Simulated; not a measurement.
**ZrRu: stress in a strained cell**

Aim: deform ZrRu (zz strain of -2 %) and compute stress, forces and field gradients with LAPW, PAW and all-electron datasets made for the crystal.

Program: an electronic-structure code. Level of theory: DFT PBEsol, scalar-relativistic. These are calculated values, not measurements.

### Step 1. The system as given

It takes space group Pm-3m (No. 221, cubic). The conventional cell has a = 3.250 Å, b = 3.250 Å, c = 3.250 Å, α = 90.00°, β = 90.00°, γ = 90.00°. Around Zr (site symmetry m-3m) lie 8 Ru at 2.81 Å. Ru (site symmetry m-3m) is surrounded by 8 Zr at 2.81 Å.

Structure file:

```
Zr Ru
1.0
     3.25000    0.00000    0.00000
     0.00000    3.25000    0.00000
     0.00000    0.00000    3.25000
Zr Ru
1 1
Direct
  0.50000 0.50000 0.50000
  0.00000 0.00000 0.00000
```

Atoms are numbered in the order of the input: Zr1, Ru2.

### Step 2. The deformed structure

Space group Pm-3m before, P4/mmm after.

### Step 3. LAPW, all electrons

File input.yaml:

```yaml
crystal:
  lattice:
    - [3.25, 0.0, 0.0]
    - [0.0, 3.25, 0.0]
    - [0.0, 0.0, 3.185]
  atoms:
    - { symbol: Zr, position: [0.5, 0.5, 0.5] }
    - { symbol: Ru, position: [0.0, 0.0, 0.0] }
kpoints:
  mp_grid: { grid: [13, 13, 13] }
  band_path:
    path:
      - [0.0, 0.0, 0.0]
      - [0.0, 0.5, 0.0]
      - [0.5, 0.5, 0.0]
      - [0.0, 0.0, 0.0]
      - [0.0, 0.0, 0.5]
      - [0.0, 0.5, 0.5]
      - [0.5, 0.5, 0.5]
      - [0.0, 0.0, 0.5]
      - [0.0, 0.5, 0.0]
    npoints: 5
scf:
  occupations: { method: fermi_dirac, width: 0.08 }
hamiltonian:
  xc: pbesol
  pseudopotentials: { kind: all_electron, lapw: { basis_error: 0.00025 } }
output:
  forces: true
  stress: true
  eigenvalues: true
```

The run is started by

```sh
> dft run input.yaml --threads 1 --pin off --max-ram 3072MiB --backend cpu --events-out ev --progress --plain --runs-dir out
```

Log, shortened:

```text
LAPW: plane waves up to 8.436 Å⁻¹, error target 2.5e-4 eV per atom; small_component_spin mean_spin; Zr in spheres of 1.360 Å, 30 of its electrons in bands, Dirac shells []; Ru in spheres of 1.436 Å, 26 of its electrons in bands, Dirac shells []
[...]
Pseudopotentials: kind: all_electron
Pseudopotential: Zr, LAPW, valence charge 30, Koelling and Harmon's equation, gaussian nucleus
Pseudopotential: Ru, LAPW, valence charge 26, Koelling and Harmon's equation, gaussian nucleus
Functional definition: PBEsol
[...]
Crystal: 2 atoms, lattice volume = 33.642 Å³
Basis set: ecut = 271.1705913524702 eV, 349 PW (Γ), exchange–correlation at level 2
Bands: 34, of which v1, the nominal top of the filled ones, is band 28 counted from 1 (27 counted from 0)
Symmetry: 16 space group operations
Space group: P4/mmm (ITA 123), of the structure as read, at distance tolerance 3.2e-5 Å
k-points: 196 of 2197
[...]
SCF iter   1: F=—  HF=-221107.270563 eV  |F-HF|=—  |Δ(HF+E_count)|=         —  Δρ=4.95e-2  dr2=9.67e-1  ethr=1.72e-3  ⟨swp⟩=2.0  Hψ=41084  notcnv=0
[...]
the basis was enlarged: its passes take 1.5 MiB over the memory plan, 1 of 1 planned eigensolver slots
[...]
SCF iter  12: F=-221106.219946 eV  HF=-221106.219946 eV  |F-HF|=9.52e-9  |Δ(HF+E_count)|=   4.60e-8  Δρ=5.01e-6  dr2=9.89e-9  ethr=4.21e-10  ⟨swp⟩=2.0  Hψ=19902  notcnv=0
[...]
NSCF: frozen V_eff on 41 k-points
SCF converged after 12 iterations
Free energy (F): -221106.219946 eV
[...]
E sigma→0 (E₀):  -221106.213337 eV
Entropy (-TS):   -0.013219 eV (-6.610 meV/atom)
Fermi energy:    21.401516 eV
[...]
--- Forces (eV/Å), atoms counted from 1 ---
  atom   1  Zr    -0.00000000     0.00000000     0.00000000
  atom   2  Ru     0.00000000     0.00000000     0.00000000
[...]
--- Stress (GPa, compression-positive) ---
       -0.836261       0.000000       0.000000
        0.000000      -0.836261       0.000000
        0.000000       0.000000       4.021925
  P = ⅓ Tr σ = 0.7831 GPa (7.831 kbar)
--- Band table (eV; the first three rows and the last of 196) ---
[...]
```

It took 97 s on 1 thread of Intel Xeon Platinum 8488C (Sapphire Rapids), shared host; peak memory 0.87 GiB.

In short: pressure 0.78 GPa; no gap.

### Step 4. PAW on the default files

File input.yaml:

```yaml
crystal:
  lattice:
    - [3.25, 0.0, 0.0]
    - [0.0, 3.25, 0.0]
    - [0.0, 0.0, 3.185]
  atoms:
    - { symbol: Zr, position: [0.5, 0.5, 0.5] }
    - { symbol: Ru, position: [0.0, 0.0, 0.0] }
kpoints:
  mp_grid: { grid: [13, 13, 13] }
scf:
  occupations: { method: fermi_dirac, width: 0.08 }
hamiltonian:
  xc: pbesol
  pseudopotentials: { kind: paw }
output:
  forces: true
  stress: true
  eigenvalues: true
  efg: { contact_densities: true }
```

The run is started by

```sh
> dft run input.yaml --threads 1 --pin off --max-ram 3072MiB --backend cpu --events-out ev --progress --plain --runs-dir out
```

Log, shortened:

```text
Zr, Ru: output.efg is read without spin–orbit coupling, which moves field gradients at and beside such atoms by some per cent and up to a factor of two; PAW files take it under magnetization.noncollinear and magnetization.spin_orbit
[...]
Pseudopotentials: kind: paw
Pseudopotential: Zr, paw, valence charge 12, recommended cutoff 420 eV (normal)
Pseudopotential: Ru, paw, valence charge 16, recommended cutoff 420 eV (normal)
[... 1 set-up line as earlier in the session ...]
[...]
Crystal: 2 atoms, lattice volume = 33.642 Å³
Basis set: ecut = 420 eV, 667 PW (Γ), exchange–correlation on 48×48×48 points (8 copies of the dense FFT grid, shifted against one another)
Bands: 18, of which v1, the nominal top of the filled ones, is band 14 counted from 1 (13 counted from 0)
[... 2 set-up lines as earlier in the session ...]
k-points: 196 of 2197
[...]
  atom   1  Zr     0.00000000     0.00000000     0.00000000
  atom   2  Ru    -0.00000000    -0.00000000     0.00000000
[...]
--- Stress (GPa, compression-positive) ---
       -0.834733       0.000000       0.000000
        0.000000      -0.834733       0.000000
        0.000000       0.000000       4.022824
  P = ⅓ Tr σ = 0.7845 GPa (7.845 kbar)
--- PAW observables at the nuclei: V_zz in 10²¹ V/m², potentials from the cell's mean, atoms counted from 1 ---
  atom   1  Zr V_zz =    +0.270760   η = 0.0000   by run symmetry: allowed
            electrostatic potential = -5934.209523 V   contact ρ = 489732.779894 e/Å³
  atom   2  Ru V_zz =    -2.077964   η = 0.0000   by run symmetry: allowed
            electrostatic potential = -6801.384764 V   contact ρ = 718379.919689 e/Å³
--- Band table (eV; the first three rows and the last of 196) ---
  k-point 0: bands = ["-53.2302", "-29.4234", "-23.2519", "-23.2519", "-23.2225", "-7.2917", "-7.2917", "-7.2558", "12.4327", "14.2609", "14.3106", "17.4987", "17.6740", "17.6740", "20.9585", "21.2272", "24.2795", "24.2795"]
[...]
```

Run time: 7.2 s. Hardware: 1 thread of Intel Xeon Platinum 8488C (Sapphire Rapids), shared host; peak memory 0.5 GiB.

Result: pressure 0.78 GPa; no gap; Vzz Zr1 0.27 (η = 0.00), Ru2 -2.08 (η = 0.00) (10²¹ V/m²).

### Step 5. Datasets made for this crystal

input.yaml, as its differences from that of step 4:

```diff
@@ -14,3 +14,3 @@
   xc: pbesol
-  pseudopotentials: { kind: paw }
+  pseudopotentials: { kind: all_electron, datasets: crystal }
 output:
```

The run is started by

```sh
> dft run input.yaml --threads 1 --pin off --max-ram 3072MiB --backend cpu --events-out ev --progress --plain --runs-dir out
```

Log, shortened:

```text
[...]
band count auto-derived: 21 (N_el = 28.0; filled up to band 14; 18 by the electrons, moments and atoms)
Zr, Ru: output.efg is read without spin–orbit coupling, which moves field gradients at and beside such atoms by some per cent and up to a factor of two; PAW files take it under magnetization.noncollinear and magnetization.spin_orbit
[...]
[... 1 set-up line as earlier in the session ...]
Pseudopotential: Zr, paw, valence charge 12, recommended cutoff 260 eV (normal), Koelling and Harmon's equation, gaussian nucleus
Pseudopotential: Ru, paw, valence charge 16, recommended cutoff 260 eV (normal), Koelling and Harmon's equation, gaussian nucleus
[... 1 set-up line as earlier in the session ...]
[...]
Crystal: 2 atoms, lattice volume = 33.642 Å³
Basis set: ecut = 260 eV, 325 PW (Γ), exchange–correlation on 36×36×36 points (8 copies of the dense FFT grid, shifted against one another)
[...]
  atom   1  Zr     0.00000000     0.00000000     0.00000000
  atom   2  Ru     0.00000000     0.00000000     0.00000000
[...]
--- Stress (GPa, compression-positive) ---
       -0.833368       0.000000       0.000000
        0.000000      -0.833368       0.000000
        0.000000       0.000000       4.024297
  P = ⅓ Tr σ = 0.7859 GPa (7.859 kbar)
--- PAW observables at the nuclei: V_zz in 10²¹ V/m², potentials from the cell's mean, atoms counted from 1 ---
  atom   1  Zr V_zz =    +0.272399   η = 0.0000   by run symmetry: allowed
            electrostatic potential = -5932.279842 V   contact ρ = 489795.073373 e/Å³
  atom   2  Ru V_zz =    -2.160385   η = 0.0000   by run symmetry: allowed
            electrostatic potential = -6799.686063 V   contact ρ = 718408.492148 e/Å³
--- Band table (eV; the first three rows and the last of 196) ---
  k-point 0: bands = ["-51.0905", "-27.2909", "-21.1129", "-21.1129", "-21.0840", "-5.1599", "-5.1599", "-5.1240", "14.5633", "16.3923", "16.4418", "19.6295", "19.8047", "19.8047", "23.0916", "23.3604", "26.4135", "26.4135", "26.4269"]
[...]
```

It took 29 s on 1 thread of Intel Xeon Platinum 8488C (Sapphire Rapids), shared host; peak memory 0.75 GiB.

In short: pressure 0.79 GPa; no gap; Vzz Zr1 0.27 (η = 0.00), Ru2 -2.16 (η = 0.00) (10²¹ V/m²).

### Step 6. Side by side

Stress (GPa, compression positive):

```
          method     xx     yy    zz    yz    xz    xy
            LAPW  -0.84  -0.84  4.02  0.00  0.00  0.00
             PAW  -0.83  -0.83  4.02  0.00  0.00  0.00
crystal datasets  -0.83  -0.83  4.02  0.00  0.00  0.00
```

| method | pressure (GPa) | Vzz Zr1 (10²¹ V/m²) | Vzz Ru2 (10²¹ V/m²) | SCF cycles, all passes |
| --- | --- | --- | --- | --- |
| LAPW | 0.78 | – | – | 12 |
| PAW | 0.78 | 0.27 | -2.08 | 6 |
| crystal datasets | 0.79 | 0.27 | -2.16 | 9 |

### Step 7. What came out

```
                                 quantity                                           value
                                 pressure  LAPW 0.78, PAW 0.78, crystal datasets 0.79 GPa
largest shear or deviatoric stress (LAPW)                                        3.24 GPa
```

**Reading.** The largest part of the stress beyond the pressure is 3.24 GPa in size, in the zz component; the atoms are carried along and not relaxed. No run of the undeformed cell stands beside it, so the pressure holds what the given cell had before the change. PAW: stress within 0.01 GPa of LAPW. Crystal datasets: stress within 0.01 GPa of LAPW.
